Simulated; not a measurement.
# Nb2O5: one candidate structure, part 2 of 4

Aim: relax Nb2O5 from this start, structure reported for this formula (C2/c, No. 15), and see where it ends.

DFT r2SCAN, scalar-relativistic, plane waves, PAW.

## (3) A loose first relaxation

The input, input.yaml:

```yaml
crystal:
  lattice:
    - [6.365, -2.44, 0.0]
    - [6.365, 2.44, 0.0]
    - [-1.44372, 0.0, 5.36929]
  atoms:
    - { symbol: Nb, position: [0.378, 0.902, 0.749] }
    - { symbol: Nb, position: [0.098, 0.622, 0.751] }
    - { symbol: Nb, position: [0.622, 0.098, 0.251] }
    - { symbol: Nb, position: [0.902, 0.378, 0.249] }
    - { symbol: O, position: [0.443, 0.335, 0.531] }
    - { symbol: O, position: [0.665, 0.557, 0.969] }
    - { symbol: O, position: [0.557, 0.665, 0.469] }
    - { symbol: O, position: [0.335, 0.443, 0.031] }
    - { symbol: O, position: [0.721, 0.869, 0.875] }
    - { symbol: O, position: [0.131, 0.279, 0.625] }
    - { symbol: O, position: [0.279, 0.131, 0.125] }
    - { symbol: O, position: [0.869, 0.721, 0.375] }
    - { symbol: O, position: [0.099, 0.901, 0.75] }
    - { symbol: O, position: [0.901, 0.099, 0.25] }
basis:
  ecutwfc: 500
kpoints:
  mp_grid: { grid: [4, 4, 4] }
hamiltonian:
  xc: r2scan
scf:
  occupations: { method: gaussian, width: 0.1 }
  lower_state_search: "off"
output:
  forces: true
  stress: true
  eigenvalues: true
relax:
  adjacent_minimum: "off"
  f_tol: 0.04
  max_steps: 70
  cell: { stress_tol: 0.4 }
```

Started as:

```console
dft run input.yaml --threads 1 --pin off --max-ram 3072MiB --backend cpu --events-out ev --progress --plain --runs-dir out
```

Output:

```text
Warning: RAYON_NUM_THREADS=1 ignored (pool sized by the plan → 1); use --threads N
Engine: dft, aarch64-unknown-linux-gnu
Pseudopotentials: kind: paw
Pseudopotential: Nb, paw, valence charge 13, recommended cutoff 500 eV (meta_gga), Nb.paw
Pseudopotential: O, paw, valence charge 6, recommended cutoff 500 eV (meta_gga), O.paw
Functional definition: r2SCAN
  parameter k0 = 0.174
  parameter k1 = 0.065
  parameter a1 = 4.9479
  exchange = r2scan_x(k0 = k0, k1 = k1, a1 = a1)
  correlation = r2scan_c
Crystal: 14 atoms, lattice volume = 166.777 Å³
Basis set: ecut = 500 eV, 4231 PW (Γ), exchange–correlation on 200×200×180 points (64 copies of the dense FFT grid, shifted against one another)
Bands: 70, of which v1, the nominal top of the filled ones, is band 56 counted from 1 (55 counted from 0)
Symmetry: 4 space group operations
Space group: C2/c (ITA 15), of the structure as read, at distance tolerance 5.5e-5 Å
k-points: 24 of 64
Non-local potential: Nb, projectors of the file, l = 0: 3, l = 1: 2, l = 2: 2, l = 3: 1
Non-local potential: O, projectors of the file, l = 0: 2, l = 1: 2, l = 2: 1
PAW form: soft (Blöchl's): semilocal exchange-correlation on the pseudo side does not see the compensation charge
PAW frozen core: Nb, regenerated for the run's functional (the file was generated under x = pbe(κ = 0.804, μ = 0.2195149727645171), c = pbe(β = 0.06672455060314922))
PAW frozen core: O, regenerated for the run's functional (the file was generated under x = pbe(κ = 0.804, μ = 0.2195149727645171), c = pbe(β = 0.06672455060314922))
PAW one-centre angular grid: Nb, 590 points (default); XC on 160 Gauss nodes
PAW one-centre angular grid: O, 302 points (default); XC on 160 Gauss nodes
Initial density: superposition of atomic densities (neutral atoms: chi_scale 0, normalization atom), corrected by the library's trained network
Initial wavefunctions: pseudopotential atomic-orbital guess
Functional: x = r2scan, c = r2scan; τ floored in thin density (d = 2e-4 eV/Å³)
SCF iter   1: F=-23954.316086 eV  HF=-23954.759274 eV  |F-HF|=4.43e-1  |Δ(HF+E_count)|=         —  Δρ=1.80e-2  dr2=7.06e-1  dr2_τ=1.03e0  ethr=1.77e-3  ⟨swp⟩=5.1  Hψ=6333  notcnv=0
preconditioner: auto → Resta (q_TF=auto, 2.553 Å⁻¹)  ε∞=5.9  [insulator: Δε(μ)=3.479 eV  Ē_g=11.640 eV  σ=0.100 eV  W_gap=1.00  n_scr=40 (ndim 8)  ℏωp=25.7 eV  f_vac=0.041  D(μ)=0.00/eV (n_scr^D=0)  ε∞_Penn≈5.9]
SCF iter   2: F=-23954.731574 eV  HF=-23954.750551 eV  |F-HF|=1.90e-2  |Δ(HF+E_count)|=   8.72e-3  Δρ=8.46e-3  dr2=4.29e-2  dr2_τ=4.38e-2  ethr=6.31e-4  ⟨swp⟩=2.5  Hψ=2979  notcnv=0  defer=178
SCF iter   3: F=-23954.743553 eV  HF=-23954.747574 eV  |F-HF|=4.02e-3  |Δ(HF+E_count)|=   2.98e-3  Δρ=3.59e-3  dr2=1.20e-2  dr2_τ=1.16e-3  ethr=3.83e-5  ⟨swp⟩=2.0  Hψ=2526  notcnv=0  defer=178
SCF iter   4: F=-23954.745707 eV  HF=-23954.747094 eV  |F-HF|=1.39e-3  |Δ(HF+E_count)|=   4.80e-4  Δρ=1.62e-3  dr2=2.85e-3  dr2_τ=3.36e-4  ethr=1.07e-5  ⟨swp⟩=2.2  Hψ=2367  notcnv=0  defer=178
SCF iter   5: F=-23954.746884 eV  HF=-23954.746839 eV  |F-HF|=4.53e-5  |Δ(HF+E_count)|=   2.55e-4  Δρ=3.68e-4  dr2=1.57e-4  dr2_τ=2.27e-5  ethr=2.54e-6  ⟨swp⟩=2.0  Hψ=2312  notcnv=0  defer=178
SCF iter   6: F=-23954.746900 eV  HF=-23954.746904 eV  |F-HF|=3.93e-6  |Δ(HF+E_count)|=   6.53e-5  Δρ=8.83e-5  dr2=2.24e-5  dr2_τ=1.43e-6  ethr=1.40e-7  ⟨swp⟩=2.8  Hψ=2944  notcnv=0  defer=178
SCF iter   7: F=-23954.746842 eV  HF=-23954.746845 eV  |F-HF|=2.60e-6  |Δ(HF+E_count)|=   5.92e-5  Δρ=5.37e-5  dr2=4.29e-6  dr2_τ=5.54e-7  ethr=2.00e-8  ⟨swp⟩=2.0  Hψ=2354  notcnv=0  defer=178
SCF iter   8: F=-23954.746844 eV  HF=-23954.746844 eV  |F-HF|=2.63e-7  |Δ(HF+E_count)|=   3.87e-7  Δρ=1.86e-5  dr2=6.60e-7  dr2_τ=9.33e-8  ethr=3.83e-9  ⟨swp⟩=2.0  Hψ=2443  notcnv=0  defer=178
SCF iter   9: F=-23954.746844 eV  HF=-23954.746844 eV  |F-HF|=1.16e-8  |Δ(HF+E_count)|=   3.22e-8  Δρ=3.29e-6  dr2=2.08e-8  dr2_τ=1.93e-9  ethr=8.93e-11  ⟨swp⟩=8.3  Hψ=7145  notcnv=0
SCF 1 converged in 9 iterations: F = -23954.746844 eV  dr2 = 2.08e-8
relax step   1: F+E_penalty+E_count = -23954.74684437 eV  Δ(F+E_penalty+E_count) = +0.000e0 eV  max|allowed force component| = 4.638e-1 eV/Å  Δτ_max = 0.0000 Å  P = +1.007 GPa  Ω = 166.777 Å³  (9 SCF iters, dr2 threshold 1.00e-7 eV, accepted)
Crystal: 14 atoms, lattice volume = 168.689 Å³
Basis set: ecut = 500 eV, 4259 PW (Γ), exchange–correlation on 200×200×180 points (64 copies of the dense FFT grid, shifted against one another)
Initial density: handed on by an earlier stage of this run
Initial wavefunctions: those handed on with the density
iter 1 solved again at ethr=2.27e-5 eV; its pass at ethr=3.10e-3 eV (dr2=2.54e-2 eV) is discarded
SCF iter   1: F=-23954.773479 eV  HF=-23954.651386 eV  |F-HF|=1.22e-1  |Δ(HF+E_count)|=         —  Δρ=5.37e-3  dr2=2.60e-2  dr2_τ=5.85e-1  ethr=2.27e-5  ⟨swp⟩=2.0  Hψ=8526  notcnv=0
preconditioner: auto → Resta (q_TF=auto, 2.548 Å⁻¹)  ε∞=6.1  [insulator: Δε(μ)=3.054 eV  Ē_g=11.302 eV  σ=0.100 eV  W_gap=1.00  n_scr=40 (ndim 8)  ℏωp=25.6 eV  f_vac=0.045  D(μ)=0.00/eV (n_scr^D=0)  ε∞_Penn≈6.1]
SCF iter   2: F=-23954.783175 eV  HF=-23954.782602 eV  |F-HF|=5.73e-4  |Δ(HF+E_count)|=   1.31e-1  Δρ=3.10e-3  dr2=8.21e-3  dr2_τ=1.59e-3  ethr=2.27e-5  ⟨swp⟩=2.0  Hψ=3435  notcnv=0
SCF iter   3: F=-23954.782964 eV  HF=-23954.784155 eV  |F-HF|=1.19e-3  |Δ(HF+E_count)|=   1.55e-3  Δρ=1.27e-3  dr2=2.51e-3  dr2_τ=4.54e-4  ethr=7.33e-6  ⟨swp⟩=3.0  Hψ=3185  notcnv=0
SCF iter   4: F=-23954.784145 eV  HF=-23954.784160 eV  |F-HF|=1.53e-5  |Δ(HF+E_count)|=   4.69e-6  Δρ=3.92e-4  dr2=1.55e-4  dr2_τ=4.13e-5  ethr=2.24e-6  ⟨swp⟩=2.0  Hψ=2572  notcnv=0
SCF iter   5: F=-23954.784145 eV  HF=-23954.784136 eV  |F-HF|=9.25e-6  |Δ(HF+E_count)|=   2.43e-5  Δρ=1.55e-4  dr2=2.32e-5  dr2_τ=2.97e-6  ethr=1.38e-7  ⟨swp⟩=2.0  Hψ=2461  notcnv=0
SCF iter   6: F=-23954.784146 eV  HF=-23954.784152 eV  |F-HF|=5.95e-6  |Δ(HF+E_count)|=   1.60e-5  Δρ=7.58e-5  dr2=8.72e-6  dr2_τ=1.25e-6  ethr=2.07e-8  ⟨swp⟩=2.0  Hψ=2640  notcnv=0
SCF iter   7: F=-23954.784151 eV  HF=-23954.784151 eV  |F-HF|=6.21e-8  |Δ(HF+E_count)|=   1.34e-6  Δρ=1.66e-5  dr2=4.28e-7  dr2_τ=3.33e-8  ethr=1.25e-9  ⟨swp⟩=3.3  Hψ=6430  notcnv=0
SCF 2 converged in 7 iterations: F = -23954.784151 eV  dr2 = 4.28e-7
relax step   2: F+E_penalty+E_count = -23954.78415061 eV  Δ(F+E_penalty+E_count) = -3.731e-2 eV  max|allowed force component| = 1.331e-1 eV/Å  Δτ_max = 0.0314 Å  P = -0.384 GPa  Ω = 168.689 Å³  energy of the carried Pulay correction = -1.260e-3 eV  (7 SCF iters, dr2 threshold 1.40e-6 eV, accepted)
Crystal: 14 atoms, lattice volume = 168.673 Å³
Basis set: ecut = 500 eV, 4279 PW (Γ), exchange–correlation on 200×200×180 points (64 copies of the dense FFT grid, shifted against one another)
iter 1 solved again at ethr=6.63e-7 eV; its pass at ethr=3.10e-3 eV (dr2=7.42e-4 eV) is discarded
SCF iter   1: F=-23954.790630 eV  HF=-23954.785936 eV  |F-HF|=4.69e-3  |Δ(HF+E_count)|=         —  Δρ=9.27e-4  dr2=7.79e-4  dr2_τ=2.13e-2  ethr=6.63e-7  ⟨swp⟩=2.0  Hψ=9559  notcnv=0
preconditioner: auto → Resta (q_TF=auto, 2.548 Å⁻¹)  ε∞=6.1  [insulator: Δε(μ)=3.104 eV  Ē_g=11.338 eV  σ=0.100 eV  W_gap=1.00  n_scr=40 (ndim 8)  ℏωp=25.6 eV  f_vac=0.044  D(μ)=0.00/eV (n_scr^D=0)  ε∞_Penn≈6.1]
SCF iter   2: F=-23954.790994 eV  HF=-23954.790961 eV  |F-HF|=3.28e-5  |Δ(HF+E_count)|=   5.03e-3  Δρ=5.74e-4  dr2=3.28e-4  dr2_τ=4.37e-5  ethr=6.63e-7  ⟨swp⟩=2.0  Hψ=3024  notcnv=0
SCF iter   3: F=-23954.790972 eV  HF=-23954.791036 eV  |F-HF|=6.46e-5  |Δ(HF+E_count)|=   7.55e-5  Δρ=2.80e-4  dr2=1.17e-4  dr2_τ=1.98e-5  ethr=2.93e-7  ⟨swp⟩=2.0  Hψ=2523  notcnv=0
SCF iter   4: F=-23954.791036 eV  HF=-23954.791034 eV  |F-HF|=2.44e-6  |Δ(HF+E_count)|=   2.83e-6  Δρ=9.47e-5  dr2=6.78e-6  dr2_τ=1.79e-6  ethr=1.05e-7  ⟨swp⟩=2.0  Hψ=2489  notcnv=0
SCF iter   5: F=-23954.791038 eV  HF=-23954.791038 eV  |F-HF|=8.19e-7  |Δ(HF+E_count)|=   3.92e-6  Δρ=4.60e-5  dr2=1.53e-6  dr2_τ=1.98e-7  ethr=1.25e-9  ⟨swp⟩=6.0  Hψ=6554  notcnv=0
SCF iter   6: F=-23954.791038 eV  HF=-23954.791039 eV  |F-HF|=5.82e-7  |Δ(HF+E_count)|=   1.28e-6  Δρ=2.22e-5  dr2=7.59e-7  dr2_τ=1.35e-7  ethr=1.25e-9  ⟨swp⟩=5.0  Hψ=6016  notcnv=0
SCF 3 converged in 6 iterations: F = -23954.791038 eV  dr2 = 7.59e-7
relax step   3: F+E_penalty+E_count = -23954.79103826 eV  Δ(F+E_penalty+E_count) = -6.888e-3 eV  max|allowed force component| = 5.827e-2 eV/Å  Δτ_max = 0.0076 Å  P = -0.153 GPa  Ω = 168.673 Å³  energy of the carried Pulay correction = -1.249e-3 eV  (6 SCF iters, dr2 threshold 1.40e-6 eV, accepted)
[... 10 lines left out ...]
relax step   4: F+E_penalty+E_count = -23954.79235564 eV  Δ(F+E_penalty+E_count) = -1.317e-3 eV  max|allowed force component| = 4.631e-2 eV/Å  Δτ_max = 0.0061 Å  P = +0.024 GPa  Ω = 168.759 Å³  energy of the carried Pulay correction = -1.305e-3 eV  (5 SCF iters, dr2 threshold 4.47e-7 eV, accepted)
[... 12 lines left out ...]
relax step   5: F+E_penalty+E_count = -23954.79315753 eV  Δ(F+E_penalty+E_count) = -8.019e-4 eV  max|allowed force component| = 2.027e-2 eV/Å  Δτ_max = 0.0061 Å  P = -0.091 GPa  Ω = 169.142 Å³  energy of the carried Pulay correction = -1.556e-3 eV  (7 SCF iters, dr2 threshold 1.34e-7 eV, accepted)
Initial wavefunctions: pseudopotential atomic-orbital guess (no wavefunctions were taken with the density)
iter 1 solved again at ethr=7.92e-8 eV; its pass at ethr=3.10e-3 eV (dr2=8.87e-5 eV) is discarded
SCF iter   1: F=-23954.794556 eV  HF=-23954.794369 eV  |F-HF|=1.87e-4  |Δ(HF+E_count)|=         —  Δρ=1.52e-4  dr2=1.13e-6  dr2_τ=3.43e-6  ethr=7.92e-8  ⟨swp⟩=3.7  Hψ=11075  notcnv=0
preconditioner: auto → Resta (q_TF=auto, 2.547 Å⁻¹)  ε∞=6.1  [insulator: Δε(μ)=3.122 eV  Ē_g=11.352 eV  σ=0.100 eV  W_gap=1.00  n_scr=40 (ndim 8)  ℏωp=25.5 eV  f_vac=0.046  D(μ)=0.00/eV (n_scr^D=0)  ε∞_Penn≈6.1]
SCF iter   2: F=-23954.794672 eV  HF=-23954.794649 eV  |F-HF|=2.35e-5  |Δ(HF+E_count)|=   2.80e-4  Δρ=7.72e-5  dr2=3.09e-7  dr2_τ=5.30e-6  ethr=1.01e-9  ⟨swp⟩=2.0  Hψ=2640  notcnv=0
SCF iter   3: F=-23954.794672 eV  HF=-23954.794672 eV  |F-HF|=3.34e-8  |Δ(HF+E_count)|=   2.35e-5  Δρ=8.39e-6  dr2=8.95e-8  dr2_τ=2.56e-8  ethr=2.76e-10  ⟨swp⟩=2.0  Hψ=2640  notcnv=0
SCF iter   4: F=-23954.794672 eV  HF=-23954.794672 eV  |F-HF|=1.27e-9  |Δ(HF+E_count)|=   2.36e-8  Δρ=1.27e-6  dr2=1.36e-9  dr2_τ=5.22e-10  ethr=8.00e-12  ⟨swp⟩=3.9  Hψ=6649  notcnv=0
SCF 6 converged in 4 iterations: F = -23954.794672 eV  dr2 = 1.36e-9
relax step   6: F+E_penalty+E_count = -23954.79467232 eV  Δ(F+E_penalty+E_count) = -1.515e-3 eV  max|allowed force component| = 2.026e-2 eV/Å  Δτ_max = 0.0000 Å  P = -0.097 GPa  Ω = 169.142 Å³  stress off target by 1.42e-1 GPa  SCF on the basis re-selected at this cell (its energy is not comparable with the rows above)  (4 SCF iters)
basis re-selected at this cell: Δ(F+E_penalty+E_count) = -1.515e-3 eV, ΔP = -0.006 GPa vs the last step (what re-selecting the basis moved, of the pressure what is left beyond the Pulay correction that the steps carried, after the strain that the cell walked since its last selection, with what the two solves' SCF thresholds leave and, on support functions, any second-order correction that the steps lacked; it is no measure of the basis error at this ecutwfc). This SCF's stress stands 1.42e-1 GPa from its target on what of the cell is left free (relax.cell.stress_tol is 4.00e-1 GPa) and its largest allowed force component is 2.03e-2 eV/Å (relax.f_tol is 4.00e-2 eV/Å): within both
SCF converged after 4 iterations
Free energy (F): -23954.794672 eV
Harris-Foulkes:  -23954.794672 eV  (|F-HF|=1.27e-9)
Internal energy: -23954.794672 eV  (E = F + TS)
E sigma→0 (E₀):  -23954.794672 eV
Fermi energy:    9.440362 eV
--- Per-component energies (eV) ---
  E_band       = -829.791314
  E_kinetic    = 3330.496652
  E_local      = -7552.708749  (includes V_loc(G=0)·N_el)
  E_nonlocal   = 928.588871
  E_hartree    = 2565.339321
  E_xc         = -1412.622822
  E_vxc        = -2002.443852  (∫ρ·V_xc dr)
  E_paw        = -13952.811552  (= ΣΔE_a)
  E_vpaw       = -791.461945  (= ΣTr[D̂ρ^β])
  E_aug_tail   = 0.010117  (compensation charges beyond the density's cutoff)
  E_vtau       = 127.049813  (kinetic-family band-sum trace: ∫τ·v_τ [+ j·A + Jᵃ·Aᵃ] dr)
  E_ewald      = -7859.997377
  E_core_change = -1.089132  (= ΣΔE_core)
  E_smearing   = -0.000000  (= −TS)
  E_closure    = -0.000000  (closes the sum)
  Σ components = -23954.794672   (vs F -23954.794672, Δ=0.00e0)
--- Forces (eV/Å), atoms counted from 1 ---
  atom   1  Nb    -0.01725846    -0.01075847    -0.00020293
  atom   2  Nb     0.01725846    -0.01075847     0.00020293
  atom   3  Nb     0.01725846     0.01075847     0.00020293
  atom   4  Nb    -0.01725846     0.01075847    -0.00020293
  atom   5  O     -0.00061247     0.00730044    -0.00036474
  atom   6  O      0.00061247     0.00730044     0.00036474
  atom   7  O      0.00061247    -0.00730044     0.00036474
  atom   8  O     -0.00061247    -0.00730044    -0.00036474
  atom   9  O     -0.02025849     0.01169377    -0.00634297
  atom  10  O      0.02025849     0.01169377     0.00634297
  atom  11  O      0.02025849    -0.01169377     0.00634297
  atom  12  O     -0.02025849    -0.01169377    -0.00634297
  atom  13  O      0.00000000    -0.01589619    -0.00000000
  atom  14  O      0.00000000     0.01589619     0.00000000
  max |Σ_I F_I| component: 8.67e-19 eV/Å
--- Stress (GPa, compression-positive) ---
       -0.135260       0.000000      -0.020182
        0.000000      -0.075331       0.000000
       -0.020187       0.000000      -0.081898
  P = ⅓ Tr σ = -0.0975 GPa (-0.975 kbar)
--- Band table (eV; the first three rows and the last of 24) ---
  k-point 0: bands = ["-48.3915", "-48.3727", "-48.3717", "-48.3677", "-24.0710", "-24.0383", "-24.0307", "-24.0175", "-23.9415", "-23.8673", "-23.7654", "-23.7204", "-23.7136", "-23.7006", "-23.6802", "-23.6522", "-10.6186", "-9.9789", "-9.9079", "-9.7416", "-9.3767", "-9.2608", "-8.9954", "-8.8130", "-8.7188", "-8.7168", "2.6401", "2.6657", "2.9927", "3.1731", "3.4284", "3.4440", "3.4713", "3.7057", "3.9064", "4.4688", "4.5243", "4.6891", "4.7496", "5.5073", "5.5959", "5.7131", "6.0987", "6.0998", "6.2838", "6.3120", "6.3929", "6.4535", "6.6475", "6.6831", "6.8980", "7.1388", "7.1607", "7.2914", "7.4596", "7.8805", "11.5432", "11.5460", "11.9876", "12.0231", "12.1337", "12.3361", "12.6077", "12.8383", "12.9990", "13.1871", "13.8394", "14.1731", "14.9167", "15.3259"]
  k-point 1: bands = ["-48.3889", "-48.3755", "-48.3716", "-48.3676", "-24.0468", "-24.0204", "-24.0162", "-23.9916", "-23.9433", "-23.8862", "-23.7846", "-23.7594", "-23.7192", "-23.7123", "-23.6736", "-23.6529", "-10.4506", "-9.9224", "-9.7679", "-9.6459", "-9.3450", "-9.2861", "-9.1108", "-8.9556", "-8.8813", "-8.8501", "2.7993", "2.8700", "3.0118", "3.1406", "3.4450", "3.6778", "3.7516", "4.0880", "4.1021", "4.3815", "4.3927", "4.7162", "4.7817", "5.0959", "5.1184", "5.5890", "5.7931", "6.0205", "6.0902", "6.3153", "6.4061", "6.4299", "6.4940", "6.6793", "6.8084", "7.1521", "7.2224", "7.3713", "7.3887", "7.8164", "11.5863", "11.7195", "11.9232", "12.0294", "12.2085", "12.4990", "12.6066", "12.9909", "13.2785", "13.3412", "13.6889", "13.9196", "15.0956", "15.6147"]
  k-point 2: bands = ["-48.3826", "-48.3826", "-48.3692", "-48.3692", "-24.0118", "-24.0118", "-23.9728", "-23.9728", "-23.9311", "-23.9311", "-23.8024", "-23.8024", "-23.7283", "-23.7283", "-23.6608", "-23.6608", "-10.0750", "-10.0750", "-9.5283", "-9.5283", "-9.2208", "-9.2208", "-9.2079", "-9.2079", "-9.1190", "-9.1190", "3.0074", "3.0074", "3.1678", "3.1678", "3.8183", "3.8183", "3.9715", "3.9715", "4.1887", "4.1887", "4.6471", "4.6471", "4.9677", "4.9677", "5.2805", "5.2805", "5.4864", "5.4864", "5.7906", "5.7906", "6.2828", "6.2828", "6.6013", "6.6013", "7.0967", "7.0967", "7.3102", "7.3102", "7.6025", "7.6025", "11.6961", "11.6961", "11.9984", "11.9984", "12.4776", "12.4776", "13.1191", "13.1191", "13.3045", "13.3045", "13.5900", "13.5900", "15.3374", "15.3374"]
  k-point 23: bands = ["-48.3795", "-48.3795", "-48.3723", "-48.3723", "-24.0077", "-24.0077", "-23.9720", "-23.9720", "-23.8666", "-23.8666", "-23.7974", "-23.7974", "-23.7673", "-23.7673", "-23.6997", "-23.6997", "-9.8895", "-9.8895", "-9.6423", "-9.6423", "-9.3611", "-9.3611", "-9.1719", "-9.1719", "-9.0843", "-9.0843", "2.7270", "2.7270", "3.3206", "3.3206", "3.6698", "3.6698", "4.0252", "4.0252", "4.2916", "4.2916", "4.7537", "4.7537", "4.8403", "4.8403", "5.2582", "5.2582", "5.7952", "5.7952", "5.9403", "5.9403", "6.2537", "6.2537", "6.4632", "6.4632", "7.0229", "7.0229", "7.4300", "7.4300", "7.6062", "7.6062", "11.0684", "11.0684", "12.1941", "12.1941", "12.5418", "12.5418", "13.2010", "13.2010", "13.3946", "13.3946", "13.8202", "13.8202", "14.8055", "14.8055"]
--- Relaxed structure (5 steps of the walk, 5 accepted, 1 SCFs on fresh bases) ---
  F+E_penalty+E_count = -23954.79467232 eV   max|allowed force component| = 2.026e-2 eV/Å   (the final SCF, on the basis selected at the relaxed cell)
  cell:  # Å, volume = 169.1418 Å³
    - [6.398041782414896, -2.447145973627029, 0.031389151274363224]
    - [6.398041782414896, 2.447145973627029, 0.031389151274363224]
    - [-1.4247358092792, 0.0, 5.394504064427671]
  atoms:
    - { symbol: Nb, position: [0.3824860781034147, 0.8981643000770008, 0.7511446817236079] }
    - { symbol: Nb, position: [0.10183569992299944, 0.6175139218965854, 0.7488553182763918] }
    - { symbol: Nb, position: [0.6175139218965854, 0.10183569992299943, 0.2488553182763917] }
    - { symbol: Nb, position: [0.8981643000770008, 0.3824860781034148, 0.2511446817236082] }
    - { symbol: O, position: [0.4447509073106424, 0.33521076917156123, 0.5263720685631517] }
    - { symbol: O, position: [0.6647892308284389, 0.5552490926893576, 0.9736279314368481] }
    - { symbol: O, position: [0.5552490926893576, 0.6647892308284389, 0.47362793143684806] }
    - { symbol: O, position: [0.3352107691715612, 0.4447509073106423, 0.026372068563151923] }
    - { symbol: O, position: [0.7247679074459279, 0.8646110135451179, 0.8721061782863877] }
    - { symbol: O, position: [0.1353889864548823, 0.2752320925540724, 0.627893821713612] }
    - { symbol: O, position: [0.27523209255407244, 0.1353889864548823, 0.12789382171361205] }
    - { symbol: O, position: [0.8646110135451177, 0.7247679074459277, 0.37210617828638787] }
    - { symbol: O, position: [0.10571848067837698, 0.8942815193216229, 0.7499999999999999] }
    - { symbol: O, position: [0.894281519321623, 0.10571848067837707, 0.24999999999999997] }
```

Run time: 3.4 min. Hardware: 1 thread of Arm Neoverse V2, shared host; peak memory 1 GiB.

Relaxation path:

```
step  energy from step 1 (eV/cell)  largest force component (eV/Å)  pressure (GPa)  volume (Å³)
   1                        0.0000                          0.4638            1.01       166.78
   2                       -0.0373                          0.1331           -0.38       168.69
   3                       -0.0442                          0.0583           -0.15       168.67
   4                       -0.0455                          0.0463            0.02       168.76
   5                       -0.0463                          0.0203           -0.09       169.14
   6                       -0.0478                          0.0203           -0.10       169.14
```

Step 1 is the start. Step 6 repeats the geometry before it on a plane-wave basis chosen anew for that cell, so its energy need not be comparable with the rows above.

Lengths and angles in the start's conventional setting:

|  | before | after | change |
| --- | --- | --- | --- |
| a (Å) | 12.730 | 12.796 | +0.5 % |
| b (Å) | 4.880 | 4.894 | +0.3 % |
| c (Å) | 5.560 | 5.579 | +0.4 % |
| β (°) | 105.05 | 104.51 | -0.5 % |
| volume (Å³/atom) | 11.91 | 12.08 | +1.4 % |
| shortest distance (Å) | 1.814 | 1.799 | -0.9 % |
| space group (0.01 Å) | C2/c | C2/c | same |

Forces and stress were held to the start's 4 operations: a distortion of lower symmetry was not tested.

(Continued in part 3 of 4.)
